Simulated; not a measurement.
This script drives the DFT code, driven from Python.

The script, `run_formation.py`:
```python
from collections import Counter
import csv
import warnings

import dft as az
import numpy as np

XC = "pbesol"
K_SPACING = 0.3
OCCUPATIONS = "gaussian"
WIDTH_EV = 0.05

PHASES = {
    "La3SnC": (
        [(5.2203, 0.0, 0.0), (0.0, 5.2203, 0.0), (0.0, 0.0, 5.2203)],
        [
            ("La", (0.5, 0.0, 0.0)),
            ("La", (0.0, 0.5, 0.0)),
            ("La", (0.0, 0.0, 0.5)),
            ("Sn", (0.5, 0.5, 0.5)),
            ("C", (0.0, 0.0, 0.0)),
        ],
    ),
    "La": (
        [(3.77, 0.0, 0.0), (-1.885, 3.264916, 0.0), (0.0, 0.0, 12.159)],
        [
            ("La", (0.0, 0.0, 0.0)),
            ("La", (0.0, 0.0, 0.5)),
            ("La", (1 / 3, 2 / 3, 0.75)),
            ("La", (2 / 3, 1 / 3, 0.25)),
        ],
    ),
    "Sn": (
        [(0.0, 3.233343, 3.233343), (3.233343, 0.0, 3.233343), (3.233343, 3.233343, 0.0)],
        [
            ("Sn", (0.0, 0.0, 0.0)),
            ("Sn", (0.25, 0.25, 0.25)),
        ],
    ),
    "C": (
        [(1.228029, 0.709003, 3.347011), (-1.228029, 0.709003, 3.347011), (0.0, -1.418005, 3.347011)],
        [
            ("C", (0.836, 0.836, 0.836)),
            ("C", (0.164, 0.164, 0.164)),
        ],
    ),
}


def build(vectors, sites):
    crystal = az.Crystal(lattice=az.Lattice.of(vectors))
    for symbol, position in sites:
        crystal = crystal.atom(symbol, position)
    return crystal


def compute(name, crystal):
    calc = (
        crystal.calculation()
        .basis(38 * az.Ry)
        .functional(XC)
        .kpoints(spacing=K_SPACING)
        .occupations(OCCUPATIONS, width=WIDTH_EV)
        .stress()
    )
    calc = calc.relax(force_tolerance=0.01, cell=True)
    return calc.run(threads=1)


def counts(outcome):
    return Counter(site.symbol for site in outcome.lattice.sites)

def formation_energy(outcome, mu):
    n = counts(outcome)
    return (outcome.report["energy_sigma0_ev"] - sum(k * mu[element] for element, k in n.items())) / sum(n.values())


def volume_per_atom(outcome):
    return abs(np.linalg.det(outcome.lattice.cell_ang)) / len(outcome.lattice.sites)

warnings.simplefilter("ignore", az.DeckWarning)

phases = {name: build(*cell) for name, cell in PHASES.items()}

done = {}
for name, crystal in phases.items():
    done[name] = compute(name, crystal)
    print(f"{name}: {done[name].report['energy_sigma0_ev']:.4f} eV, {len(done[name].lattice.sites)} atoms")

references = {"La": "La", "Sn": "Sn", "C": "C"}
mu = {element: done[name].report["energy_sigma0_ev"] / len(done[name].lattice.sites) for element, name in references.items()}

target = done["La3SnC"]
heat = formation_energy(target, mu)
rows = [(name, len(o.lattice.sites), volume_per_atom(o), formation_energy(o, mu)) for name, o in done.items()]
with open("formation.csv", "w", newline="") as handle:
    writer = csv.writer(handle)
    writer.writerow(["phase", "atoms", "V (A^3/atom)", "E_form (eV/atom)"])
    writer.writerows([round(v, 4) if isinstance(v, float) else v for v in row] for row in rows)
print(open("formation.csv").read())
```

It is started by `python run_formation.py`. Estimate its wall time and peak memory on 1 thread of Arm Neoverse V1, on a shared host.

It took about 78 s, with a peak of 0.53 GiB, for 4 runs of the engine.

```console
$ python run_formation.py
La3SnC: -24682.7468 eV, 5 atoms
La: -24645.1566 eV, 4 atoms
Sn: -11899.4737 eV, 2 atoms
C: -493.3885 eV, 2 atoms
phase,atoms,V (A^3/atom),E_form (eV/atom)
La3SnC,5,27.245,-0.4897
La,4,33.9955,0.0
Sn,2,35.0016,0.0
C,2,9.5194,0.0
```

Reading the output:
- Absolute energies stand on the zero of these potentials, so only differences at equal settings mean something.
- The cells come from databases of deposited and of computed structures, and not all need be stable phases.
- The compound is the structure given, not necessarily its lowest; energies are at zero temperature, with no correction for gases. A semilocal functional's error on such energies is often 0.05 to 0.1 eV an atom, and 0.1 to 0.3 eV against gases such as O2 or F2.

(Lines on the test bed's own set-up are left out of the output.)
